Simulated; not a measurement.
# V3Pt: which structure is lowest, part 2 of 3

2 trial structures of V3Pt are relaxed, then compared.

DFT PBE, scalar-relativistic, plane waves, PAW.

## 4. The relaxation (candidate A)

File input.yaml:

```yaml
crystal:
  lattice:
    - [3.8357264108, 0.0, 0.0]
    - [0.0, 3.8357264108, 0.0]
    - [0.0, 0.0, 3.8357264108]
  atoms:
    - { symbol: V, position: [0.0, 0.5, 0.5] }
    - { symbol: V, position: [0.5, 0.0, 0.5] }
    - { symbol: V, position: [0.5, 0.5, 0.0] }
    - { symbol: Pt, position: [0.0, 0.0, 0.0] }
basis:
  ecutwfc: 420
kpoints:
  mp_grid: { grid: [12, 12, 12] }
hamiltonian:
  xc: pbe
scf:
  occupations: { method: gaussian, width: 0.1 }
output:
  forces: true
  stress: true
  eigenvalues: true
  write_density: true
  write_potential: true
  elf: true
  volumetric_format: npy
relax:
  adjacent_minimum: "off"
  f_tol: 0.01
  max_steps: 80
  cell: { stress_tol: 0.05 }
```

Launch:

```console
$ dft run input.yaml --threads 1 --pin off --max-ram 2560MiB --backend cpu --events-out ev --progress --plain --runs-dir out
```

What it wrote:

```text
Warning: RAYON_NUM_THREADS=1 ignored (pool sized by the plan → 1); use --threads N
Engine: dft, aarch64-unknown-linux-gnu
Pseudopotentials: kind: paw
Pseudopotential: V, paw, valence charge 13, recommended cutoff 420 eV (normal), V.paw
Pseudopotential: Pt, paw, valence charge 18, recommended cutoff 420 eV (normal), Pt.paw
Functional definition: PBE
  parameter kappa = 0.804
  parameter beta = 0.06672455060314922
  exchange = pbe_x(kappa = kappa, mu = beta*pi^2/3)
  correlation = pbe_c(beta = beta)
Crystal: 4 atoms, lattice volume = 56.434 Å³
Basis set: ecut = 420 eV, 1141 PW (Γ), exchange–correlation on 54×54×54 points (8 copies of the dense FFT grid, shifted against one another)
Bands: 35, of which v1, the nominal top of the filled ones, is band 29 counted from 1 (28 counted from 0)
Symmetry: 48 space group operations
Space group: Pm-3m (ITA 221), of the structure as read, at distance tolerance 3.8e-5 Å
k-points: 84 of 1728
Non-local potential: V, projectors of the file, l = 0: 3, l = 1: 2, l = 2: 3, l = 3: 1
Non-local potential: Pt, projectors of the file, l = 0: 3, l = 1: 2, l = 2: 2, l = 3: 1
PAW form: soft (Blöchl's): semilocal exchange-correlation on the pseudo side does not see the compensation charge
PAW one-centre angular grid: V, 590 points (default); XC on 64 Gauss nodes
PAW one-centre angular grid: Pt, 590 points (default); XC on 64 Gauss nodes
Initial density: superposition of atomic densities (neutral atoms: chi_scale 0, normalization atom), corrected by the library's trained network
Initial wavefunctions: pseudopotential atomic-orbital guess
Functional: x = pbe(κ = 0.804, μ = 0.2195149727645171), c = pbe(β = 0.06672455060314922)
SCF iter   1: F=—  HF=-21261.239169 eV  |F-HF|=—  |Δ(HF+E_count)|=         —  Δρ=6.40e-3  dr2=1.66e-2  ethr=1.77e-3  ⟨swp⟩=3.8  Hψ=9055  notcnv=0
preconditioner: auto → Kerker (q_TF=auto, 2.733 Å⁻¹)  [metal: Δε(μ)=0.002 eV  Ē_g=4.058 eV  σ=0.100 eV  W_gap=0.01  n_scr=18 (ndim 8)  ℏωp=24.7 eV  f_vac=0.000  D(μ)=6.98/eV (n_scr^D=92)]
SCF iter   2: F=—  HF=-21261.236095 eV  |F-HF|=—  |Δ(HF+E_count)|=   3.07e-3  Δρ=2.72e-3  dr2=4.48e-3  ethr=2.92e-5  ⟨swp⟩=1.8  Hψ=4088  notcnv=0
SCF iter   3: F=—  HF=-21261.235011 eV  |F-HF|=—  |Δ(HF+E_count)|=   1.08e-3  Δρ=7.44e-4  dr2=4.96e-4  ethr=7.85e-6  ⟨swp⟩=1.9  Hψ=3488  notcnv=0
SCF iter   4: F=—  HF=-21261.234879 eV  |F-HF|=—  |Δ(HF+E_count)|=   1.32e-4  Δρ=2.12e-4  dr2=3.52e-5  ethr=8.71e-7  ⟨swp⟩=2.0  Hψ=3474  notcnv=0
SCF iter   5: F=—  HF=-21261.234844 eV  |F-HF|=—  |Δ(HF+E_count)|=   3.45e-5  Δρ=5.45e-5  dr2=1.08e-6  ethr=6.18e-8  ⟨swp⟩=2.0  Hψ=3819  notcnv=0
SCF iter   6: F=-21261.234844 eV  HF=-21261.234844 eV  |F-HF|=3.48e-8  |Δ(HF+E_count)|=   1.52e-7  Δρ=1.21e-5  dr2=7.20e-8  ethr=1.75e-10  ⟨swp⟩=9.5  Hψ=18254  notcnv=0
SCF 1 converged in 6 iterations: F = -21261.234844 eV  dr2 = 7.20e-8
relax step   1: F+E_penalty+E_count = -21261.23484439 eV  Δ(F+E_penalty+E_count) = +0.000e0 eV  max|allowed force component| = 1.880e-28 eV/Å  Δτ_max = 0.0000 Å  P = -0.930 GPa  Ω = 56.434 Å³  (6 SCF iters, dr2 threshold 1.00e-7 eV, accepted)
Crystal: 4 atoms, lattice volume = 56.026 Å³
Basis set: ecut = 420 eV, 1045 PW (Γ), exchange–correlation on 54×54×54 points (8 copies of the dense FFT grid, shifted against one another)
Initial density: handed on by an earlier stage of this run
Initial wavefunctions: those handed on with the density
iter 1 solved again at ethr=1.04e-5 eV; its pass at ethr=3.10e-3 eV (dr2=5.92e-3 eV) is discarded
SCF iter   1: F=—  HF=-21261.236333 eV  |F-HF|=—  |Δ(HF+E_count)|=         —  Δρ=2.20e-3  dr2=5.90e-3  ethr=1.04e-5  ⟨swp⟩=1.0  Hψ=11121  notcnv=0
preconditioner: auto → Kerker (q_TF=auto, 2.736 Å⁻¹)  [metal: Δε(μ)=0.008 eV  Ē_g=4.084 eV  σ=0.100 eV  W_gap=0.04  n_scr=18 (ndim 8)  ℏωp=24.8 eV  f_vac=0.000  D(μ)=6.92/eV (n_scr^D=92)]
SCF iter   2: F=—  HF=-21261.235699 eV  |F-HF|=—  |Δ(HF+E_count)|=   6.34e-4  Δρ=9.53e-4  dr2=1.25e-3  ethr=1.03e-5  ⟨swp⟩=1.5  Hψ=3016  notcnv=0
SCF iter   3: F=—  HF=-21261.235522 eV  |F-HF|=—  |Δ(HF+E_count)|=   1.77e-4  Δρ=2.17e-4  dr2=3.57e-5  ethr=2.19e-6  ⟨swp⟩=2.0  Hψ=3486  notcnv=0
SCF iter   4: F=—  HF=-21261.235489 eV  |F-HF|=—  |Δ(HF+E_count)|=   3.27e-5  Δρ=6.69e-5  dr2=2.75e-6  ethr=6.27e-8  ⟨swp⟩=2.0  Hψ=4926  notcnv=0
iter 5 did not close the SCF: its close was put off for the readings that it lacked (scf_convergence_deferred on its scf_iter line)
SCF iter   5: F=-21261.235488 eV  HF=-21261.235488 eV  |F-HF|=2.02e-7  |Δ(HF+E_count)|=   6.13e-7  Δρ=1.98e-5  dr2=3.10e-7  ethr=4.83e-9  ⟨swp⟩=2.6  Hψ=4670  notcnv=0
SCF iter   6: F=-21261.235488 eV  HF=-21261.235488 eV  |F-HF|=1.60e-8  |Δ(HF+E_count)|=   5.57e-8  Δρ=5.69e-6  dr2=2.25e-8  ethr=5.43e-10  ⟨swp⟩=5.6  Hψ=16834  notcnv=0
SCF 2 converged in 6 iterations: F = -21261.235488 eV  dr2 = 2.25e-8
relax step   2: F+E_penalty+E_count = -21261.23548831 eV  Δ(F+E_penalty+E_count) = -6.439e-4 eV  max|allowed force component| = 1.588e-29 eV/Å  Δτ_max = 0.0000 Å  P = +0.598 GPa  Ω = 56.026 Å³  energy of the carried Pulay correction = +2.085e-4 eV  (6 SCF iters, dr2 threshold 4.00e-7 eV, accepted)
Crystal: 4 atoms, lattice volume = 56.185 Å³
iter 1 solved again at ethr=1.57e-6 eV; its pass at ethr=3.10e-3 eV (dr2=8.95e-4 eV) is discarded
SCF iter   1: F=—  HF=-21261.235854 eV  |F-HF|=—  |Δ(HF+E_count)|=         —  Δρ=8.61e-4  dr2=9.02e-4  ethr=1.57e-6  ⟨swp⟩=1.0  Hψ=10574  notcnv=0
preconditioner: auto → Kerker (q_TF=auto, 2.735 Å⁻¹)  [metal: Δε(μ)=0.001 eV  Ē_g=4.091 eV  σ=0.100 eV  W_gap=0.01  n_scr=18 (ndim 8)  ℏωp=24.8 eV  f_vac=0.000  D(μ)=6.98/eV (n_scr^D=92)]
SCF iter   2: F=—  HF=-21261.235768 eV  |F-HF|=—  |Δ(HF+E_count)|=   8.57e-5  Δρ=3.70e-4  dr2=1.89e-4  ethr=1.57e-6  ⟨swp⟩=1.6  Hψ=3021  notcnv=0
SCF iter   3: F=—  HF=-21261.235703 eV  |F-HF|=—  |Δ(HF+E_count)|=   6.57e-5  Δρ=8.51e-5  dr2=5.37e-6  ethr=3.32e-7  ⟨swp⟩=2.0  Hψ=3495  notcnv=0
SCF iter   4: F=—  HF=-21261.235701 eV  |F-HF|=—  |Δ(HF+E_count)|=   1.36e-6  Δρ=2.59e-5  dr2=4.38e-7  ethr=9.42e-9  ⟨swp⟩=2.0  Hψ=4927  notcnv=0
iter 5 did not close the SCF: its close was put off for the readings that it lacked (scf_convergence_deferred on its scf_iter line)
SCF iter   5: F=-21261.235701 eV  HF=-21261.235701 eV  |F-HF|=3.21e-8  |Δ(HF+E_count)|=   9.58e-8  Δρ=7.71e-6  dr2=4.81e-8  ethr=7.68e-10  ⟨swp⟩=2.3  Hψ=4316  notcnv=0
SCF iter   6: F=-21261.235701 eV  HF=-21261.235701 eV  |F-HF|=2.85e-9  |Δ(HF+E_count)|=   8.66e-9  Δρ=2.30e-6  dr2=3.85e-9  ethr=8.44e-11  ⟨swp⟩=5.0  Hψ=14934  notcnv=0
SCF 3 converged in 6 iterations: F = -21261.235701 eV  dr2 = 3.85e-9
relax step   3: F+E_penalty+E_count = -21261.23570124 eV  Δ(F+E_penalty+E_count) = -2.129e-4 eV  max|allowed force component| = 2.531e-29 eV/Å  Δτ_max = 0.0000 Å  P = -0.004 GPa  Ω = 56.185 Å³  energy of the carried Pulay correction = +1.271e-4 eV  (6 SCF iters, dr2 threshold 4.00e-7 eV, accepted)
Initial wavefunctions: pseudopotential atomic-orbital guess (no wavefunctions were taken with the density)
iter 1 solved again at ethr=6.26e-8 eV; its pass at ethr=3.10e-3 eV (dr2=3.57e-5 eV) is discarded
SCF iter   1: F=—  HF=-21261.235597 eV  |F-HF|=—  |Δ(HF+E_count)|=         —  Δρ=1.01e-5  dr2=1.13e-8  ethr=6.26e-8  ⟨swp⟩=3.0  Hψ=16569  notcnv=0
preconditioner: auto → Kerker (q_TF=auto, 2.735 Å⁻¹)  [metal: Δε(μ)=0.003 eV  Ē_g=4.085 eV  σ=0.100 eV  W_gap=0.02  n_scr=18 (ndim 8)  ℏωp=24.8 eV  f_vac=0.000  D(μ)=6.97/eV (n_scr^D=92)]
SCF iter   2: F=—  HF=-21261.235573 eV  |F-HF|=—  |Δ(HF+E_count)|=   2.41e-5  Δρ=5.27e-6  dr2=2.98e-9  ethr=1.98e-11  ⟨swp⟩=2.0  Hψ=5391  notcnv=0
SCF iter   3: F=—  HF=-21261.235573 eV  |F-HF|=—  |Δ(HF+E_count)|=   1.74e-9  Δρ=1.04e-6  dr2=1.81e-10  ethr=5.22e-12  ⟨swp⟩=2.2  Hψ=4855  notcnv=0
iter 4 did not close the SCF: its close was put off for the readings that it lacked (scf_convergence_deferred on its scf_iter line)
SCF iter   4: F=-21261.235573 eV  HF=-21261.235573 eV  |F-HF|=3.64e-12  |Δ(HF+E_count)|=  2.18e-11  Δρ=2.57e-7  dr2=2.75e-11  ethr=1.00e-12  ⟨swp⟩=1.0  Hψ=2944  notcnv=0
iter 5 did not close the SCF: its close was put off for the readings that it lacked (scf_convergence_deferred on its scf_iter line)
SCF iter   5: F=-21261.235573 eV  HF=-21261.235573 eV  |F-HF|=3.64e-12  |Δ(HF+E_count)|=    0.00e0  Δρ=7.75e-8  dr2=3.79e-12  ethr=1.00e-12  ⟨swp⟩=1.0  Hψ=2940  notcnv=0
iter 6 did not close the SCF: its close was put off for the readings that it lacked (scf_convergence_deferred on its scf_iter line)
SCF iter   6: F=-21261.235573 eV  HF=-21261.235573 eV  |F-HF|=0.00e0  |Δ(HF+E_count)|=  3.64e-12  Δρ=2.21e-8  dr2=1.99e-13  ethr=1.00e-12  ⟨swp⟩=1.0  Hψ=2940  notcnv=0
iter 7 did not close the SCF: its close was put off for the readings that it lacked (scf_convergence_deferred on its scf_iter line)
SCF iter   7: F=-21261.235573 eV  HF=-21261.235573 eV  |F-HF|=7.28e-12  |Δ(HF+E_count)|=  7.28e-12  Δρ=7.82e-9  dr2=3.10e-14  ethr=1.00e-12  ⟨swp⟩=1.0  Hψ=2940  notcnv=0
SCF iter   8: F=-21261.235573 eV  HF=-21261.235573 eV  |F-HF|=0.00e0  |Δ(HF+E_count)|=  1.09e-11  Δρ=2.60e-9  dr2=1.50e-15  ethr=1.00e-12  ⟨swp⟩=2.0  Hψ=7982  notcnv=0
SCF 4 converged in 8 iterations: F = -21261.235573 eV  dr2 = 1.50e-15
relax step   4: F+E_penalty+E_count = -21261.23557284 eV  Δ(F+E_penalty+E_count) = +1.284e-4 eV  max|allowed force component| = 1.175e-28 eV/Å  Δτ_max = 0.0000 Å  P = -0.004 GPa  Ω = 56.185 Å³  stress off target by 4.46e-3 GPa  SCF on the basis re-selected at this cell (its energy is not comparable with the rows above)  (8 SCF iters)
basis re-selected at this cell: Δ(F+E_penalty+E_count) = +1.284e-4 eV, ΔP = -0.000 GPa vs the last step (what re-selecting the basis moved, of the pressure what is left beyond the Pulay correction that the steps carried, after the strain that the cell walked since its last selection, with what the two solves' SCF thresholds leave and, on support functions, any second-order correction that the steps lacked; it is no measure of the basis error at this ecutwfc). This SCF's stress stands 4.46e-3 GPa from its target on what of the cell is left free (relax.cell.stress_tol is 5.00e-2 GPa) and its largest allowed force component is 1.18e-28 eV/Å (relax.f_tol is 1.00e-2 eV/Å): within both
SCF converged after 8 iterations
Free energy (F): -21261.235573 eV
Harris-Foulkes:  -21261.235573 eV  (|F-HF|=0.00e0)
Internal energy: -21261.200715 eV  (E = F + TS)
E sigma→0 (E₀):  -21261.218144 eV
Entropy (-TS):   -0.034858 eV (-8.715 meV/atom)
Fermi energy:    18.470462 eV
--- Per-component energies (eV) ---
  E_band       = -600.684059
  E_kinetic    = 1644.816223
  E_local      = -4256.210942  (includes V_loc(G=0)·N_el)
  E_nonlocal   = 58.967435
  E_hartree    = 1815.951321
  E_xc         = -654.273770
  E_vxc        = -800.467309  (∫ρ·V_xc dr)
  E_paw        = -12790.443515  (= ΣΔE_a)
  E_vpaw       = -879.693102  (= ΣTr[D̂ρ^β])
  E_aug_tail   = 0.000995  (compensation charges beyond the density's cutoff)
  E_ewald      = -7080.008462
  E_smearing   = -0.034858  (= −TS)
  E_closure    = 0.000000  (closes the sum)
  Σ components = -21261.235573   (vs F -21261.235573, Δ=0.00e0)
--- Forces (eV/Å), atoms counted from 1 ---
  atom   1  V      0.00000000    -0.00000000    -0.00000000
  atom   2  V      0.00000000     0.00000000     0.00000000
  atom   3  V      0.00000000    -0.00000000    -0.00000000
  atom   4  Pt    -0.00000000    -0.00000000    -0.00000000
  max |Σ_I F_I| component: 1.69e-28 eV/Å
--- Stress (GPa, compression-positive) ---
       -0.004461       0.000000       0.000000
        0.000000      -0.004461      -0.000000
        0.000000      -0.000000      -0.004461
  P = ⅓ Tr σ = -0.0045 GPa (-0.045 kbar)
--- Band table (eV; the first three rows and the last of 84) ---
  k-point 0: bands = ["-80.5159", "-45.6483", "-45.4934", "-45.4934", "-34.7019", "-34.7019", "-34.7019", "-19.6625", "-19.6625", "-19.6625", "-19.3826", "-19.3826", "-19.3826", "-19.1225", "-19.1225", "-19.1225", "10.3386", "12.8601", "12.8601", "13.7468", "13.7468", "13.7468", "14.7681", "17.7290", "17.7290", "17.7290", "19.2332", "19.2332", "20.9272", "20.9272", "20.9272", "21.0145", "21.0145", "21.3203", "21.3526"]
  k-point 1: bands = ["-80.5159", "-45.6460", "-45.4958", "-45.4934", "-34.7020", "-34.7019", "-34.7019", "-19.6576", "-19.6576", "-19.6554", "-19.3843", "-19.3843", "-19.3835", "-19.1321", "-19.1262", "-19.1262", "10.4263", "12.9024", "12.9170", "13.7708", "13.7857", "13.7857", "14.8145", "17.6850", "17.7521", "17.7521", "19.1377", "19.2503", "20.3220", "20.3220", "20.8840", "20.9246", "20.9856", "21.0979", "21.2637"]
  k-point 2: bands = ["-80.5159", "-45.6393", "-45.5027", "-45.4933", "-34.7021", "-34.7017", "-34.7017", "-19.6436", "-19.6436", "-19.6344", "-19.3896", "-19.3896", "-19.3858", "-19.1598", "-19.1366", "-19.1366", "10.6824", "13.0211", "13.0798", "13.8391", "13.8986", "13.8986", "14.9463", "17.5623", "17.8067", "17.8067", "18.8166", "19.3004", "19.5629", "19.5629", "20.2836", "20.7748", "20.8813", "20.9181", "21.0496"]
  k-point 83: bands = ["-80.5158", "-45.5439", "-45.5439", "-45.5439", "-34.7066", "-34.7066", "-34.7066", "-19.7807", "-19.6597", "-19.6597", "-19.6597", "-19.2075", "-19.2075", "-19.2075", "-19.0946", "-19.0946", "13.1827", "13.1827", "13.1827", "13.5101", "15.2123", "15.2123", "17.5085", "17.5085", "17.5085", "18.3846", "18.3846", "18.3846", "18.7137", "18.7137", "18.7137", "19.1865", "20.8049", "20.8049", "20.8049"]
--- Relaxed structure (3 steps of the walk, 3 accepted, 1 SCFs on fresh bases) ---
  F+E_penalty+E_count = -21261.23557284 eV   max|allowed force component| = 1.175e-28 eV/Å   (the final SCF, on the basis selected at the relaxed cell)
  cell:  # Å, volume = 56.1849 Å³
    - [3.8300685171777076, -2.2067947279437077e-35, 9.629649721936178e-35]
    - [-2.2067947279437077e-35, 3.8300685171777076, 1.6049416203226965e-35]
    - [2.246918268451775e-34, 1.6049416203226965e-35, 3.8300685171777076]
  atoms:
    - { symbol: V, position: [6.380892975319455e-35, 0.49999999999999994, 0.49999999999999994] }
    - { symbol: V, position: [0.49999999999999994, -3.13814408621006e-36, 0.49999999999999994] }
    - { symbol: V, position: [0.49999999999999994, 0.49999999999999994, -5.230240143469073e-37] }
    - { symbol: Pt, position: [-1.0355875484547854e-34, 5.2302401436981e-36, 5.753264158052821e-36] }
```

Run time: 42 s. Hardware: 1 thread of Arm Neoverse V1, shared host; peak memory 0.43 GiB.

The steps of the relaxation:

| step | energy from step 1 (eV/cell) | largest force component (eV/Å) | pressure (GPa) | volume (Å³) |
| --- | --- | --- | --- | --- |
| 1 | 0.0000 | 0.0000 | -0.93 | 56.43 |
| 2 | -0.0006 | 0.0000 | 0.60 | 56.03 |
| 3 | -0.0009 | 0.0000 | 0.00 | 56.18 |
| 4 | -0.0007 | 0.0000 | 0.00 | 56.18 |

Step 1 is the start. Step 4 repeats the geometry before it on a plane-wave basis chosen anew for that cell, so its energy need not be comparable with the rows above.

|  | before | after | change |
| --- | --- | --- | --- |
| a (Å) | 3.836 | 3.830 | -0.1 % |
| b (Å) | 3.836 | 3.830 | -0.1 % |
| c (Å) | 3.836 | 3.830 | -0.1 % |
| volume (Å³/atom) | 14.11 | 14.05 | -0.4 % |
| shortest distance (Å) | 2.712 | 2.708 | -0.1 % |
| space group (0.01 Å) | Pm-3m | Pm-3m | same |

Forces and stress were held to the start's 48 operations: a distortion of lower symmetry was not tested.

Density in a lattice plane of the grid's cell (edges 3.83 and 3.83 Å, at 0.000 of the third edge), which holds V and Pt.

Ten even steps from '0' (0.18 e/Å³) to '9' (16.77 e/Å³):
```
665321000000000000012356
544210000000000000001244
322100000000000000000122
111000000000000000000011
000000000000000000000000
000000000000000000000000
000000000011211000000000
000000000134543100000000
000000001357875310000000
000000001368986310000000
000000001357875310000000
000000000134543100000000
000000000011211000000000
000000000000000000000000
000000000000000000000000
111000000000000000000011
322100000000000000000122
544210000000000000001244
665321000000000000012356
765421000000000000012456
```
Columns run along the first of these edges and rows up along the second, over one cell in 24 and 20 even steps from the bottom left corner. Atoms in the plane (fractional): V at (0.50, 0.50), Pt at (1.00, 0.00).

ELF in the same plane.

Ten even steps from ' ' (0.09) to '@' (0.76):
```
%%%%%%%%##++--------------------------++##%%%%%%
%%%%%%##**==--------------------------==**##%%%%
%%####**==----------::......::----------==**####
**++++==----------..          ..----------==++++
--------------::..              ..::------------
------------::..  ..::------::..  ..::----------
------==--::    ::==**%%%%%%**==::    ::--==----
====----::..  ..==##@@@@@@@@@@##==..  ..::----==
------::..    ::**%%@@@@@@@@@@%%**::    ..::----
------::..    ::**@@@@@@%%@@@@@@**::    ..::----
------::..    ::**%%@@@@@@@@@@%%**::    ..::----
====----::..  ..==##@@@@@@@@@@##==..  ..::----==
------==--::    ::==**%%%%%%**==::    ::--==----
------------::..  ..::------::..  ..::----------
--------------::..              ..::------------
**++++==----------..          ..----------==++++
%%####**==----------::......::----------==**####
%%%%%%##**==--------------------------==**##%%%%
%%%%%%%%##++--------------------------++##%%%%%%
%%%%%%%%##++--------------------------++##%%%%%%
```
Columns run along the first of these edges and rows up along the second, over one cell in 24 and 20 even steps from the bottom left corner. Atoms in the plane (fractional): V at (0.50, 0.50), Pt at (1.00, 0.00).

Both are smooth fields of the valence electrons: close to the nuclei they are not physical.

Outside the cores ELF peaks at 0.61 between the atoms, 1.9 Å from V.

## 5. The same system, input altered

input.yaml: that of step 4 with these lines changed.

```diff
@@ -12,2 +12,3 @@
   ecutwfc: 420
+  ecutrho_ratio: 0
 kpoints:
@@ -18,10 +19,7 @@
   occupations: { method: gaussian, width: 0.1 }
+  max_iter: 100
 output:
   forces: true
+  eigenvalues: true
   stress: true
-  eigenvalues: true
-  write_density: true
-  write_potential: true
-  elf: true
-  volumetric_format: npy
 relax:
```

Launch:

```console
$ dft run input.yaml --threads 1 --pin off --max-ram 2560MiB --backend cpu --events-out ev --progress --plain --runs-dir out
```

What it wrote:

```text
Error: invalid value for `basis.ecutrho_ratio`: must be in [1, 1024]; got 0
```

Run time: 0.07 s. Hardware: 1 thread of Arm Neoverse V1, shared host; peak memory 0.073 GiB.

## 6. Why it ended so

The run ended at the input check. The line that matters: «invalid value for `basis.ecutrho_ratio`: must be in [1, 1024]; got 0»

In the input, basis.ecutrho_ratio is 0. A value lies outside the range that the key allows.

The cure: delete basis.ecutrho_ratio (the default then holds).

## 7. Candidate B: structure reported for this formula (Pm-3n, No. 223)

Symmetry: Pm-3n, No. 223, cubic system. Conventional cell: a = 4.808 Å, b = 4.808 Å, c = 4.808 Å, α = 90.00°, β = 90.00°, γ = 90.00°. V (site symmetry -4m2) is surrounded by 2 V at 2.40 Å and 4 Pt at 2.69 Å. Around Pt (site symmetry m-3) lie 12 V at 2.69 Å.

```cif
data_structure
_symmetry_space_group_name_H-M 'Pm-3n'
_symmetry_Int_Tables_number 223
_cell_length_a 4.8080
_cell_length_b 4.8080
_cell_length_c 4.8080
_cell_angle_alpha 90.000
_cell_angle_beta 90.000
_cell_angle_gamma 90.000
_cell_volume 111.15
loop_
_atom_site_label
_atom_site_type_symbol
_atom_site_symmetry_multiplicity
_atom_site_Wyckoff_symbol
_atom_site_fract_x
_atom_site_fract_y
_atom_site_fract_z
_atom_site_occupancy
V1 V 6 c 0.25000 0.00000 0.50000 1
Pt1 Pt 2 a 0.00000 0.00000 0.00000 1
```

## 8. A first look at the start (candidate B)

File input.yaml:

```yaml
crystal:
  lattice:
    - [4.808, 0.0, 0.0]
    - [0.0, 4.808, 0.0]
    - [0.0, 0.0, 4.808]
  atoms:
    - { symbol: V, position: [0.25, 0.0, 0.5], spin: 2.0 }
    - { symbol: V, position: [0.5, 0.75, 0.0], spin: 2.0 }
    - { symbol: V, position: [0.75, 0.0, 0.5], spin: 2.0 }
    - { symbol: V, position: [0.5, 0.25, 0.0], spin: 2.0 }
    - { symbol: V, position: [0.0, 0.5, 0.75], spin: 2.0 }
    - { symbol: V, position: [0.0, 0.5, 0.25], spin: 2.0 }
    - { symbol: Pt, position: [0.0, 0.0, 0.0] }
    - { symbol: Pt, position: [0.5, 0.5, 0.5] }
basis:
  ecutwfc: 420
kpoints:
  mp_grid: { grid: [4, 4, 4] }
hamiltonian:
  xc: pbe
scf:
  occupations: { method: gaussian, width: 0.1 }
  lower_state_search: "off"
output:
  forces: true
  stress: true
  eigenvalues: true
  populations: true
magnetization:
  spin_polarized: true
```

Launch:

```console
$ dft run input.yaml --threads 1 --pin off --max-ram 2560MiB --backend cpu --events-out ev --progress --plain --runs-dir out
```

What it wrote (excerpt; [...] marks lines left out):

```text
[...]
SCF converged after 17 iterations
Magnetization: -0.0001 μB (57.0000 up, 57.0000 down)
Absolute magnetization: 0.0001 μB (∫|ρ↑−ρ↓|, with the PAW one-centre terms)
Spin contamination: 0.0000 ħ² per cell (⟨S²⟩ above its minimum at these occupations)
[...]
  P = ⅓ Tr σ = 0.2798 GPa (2.798 kbar)
--- Band table (eV; the first three rows and the last of 20) ---
[...]
--- Löwdin populations: 8 sites ---
  site symbol       q [e]    m [muB]
     0      V     12.8370    -0.0000
     1      V     12.8370    -0.0000
     2      V     12.8370    -0.0000
     3      V     12.8370    -0.0000
     4      V     12.8370    -0.0000
     5      V     12.8370    -0.0000
     6     Pt     17.8318    -0.0000
     7     Pt     17.8318    -0.0000
  spilling = 0.011533 (of n_electrons = 114.000000)
```

Run time: 26 s. Hardware: 1 thread of Arm Neoverse V1, shared host; peak memory 0.48 GiB.

Per atom:

```tsv
atom	Löwdin electrons
V1	12.84
V2	12.84
V3	12.84
V4	12.84
V5	12.84
V6	12.84
Pt7	17.83
Pt8	17.83
```

The Löwdin counts miss 1.31 of the 114 electrons, which the atomic orbitals do not span, so they are no charges.

From the probe: pressure 0.3 GPa, largest force 0.00 eV/Å, gap on this mesh none (metal). The gap decides the next run's mesh: 8×8×8 points.

(Part 2 of 3 ends here.)
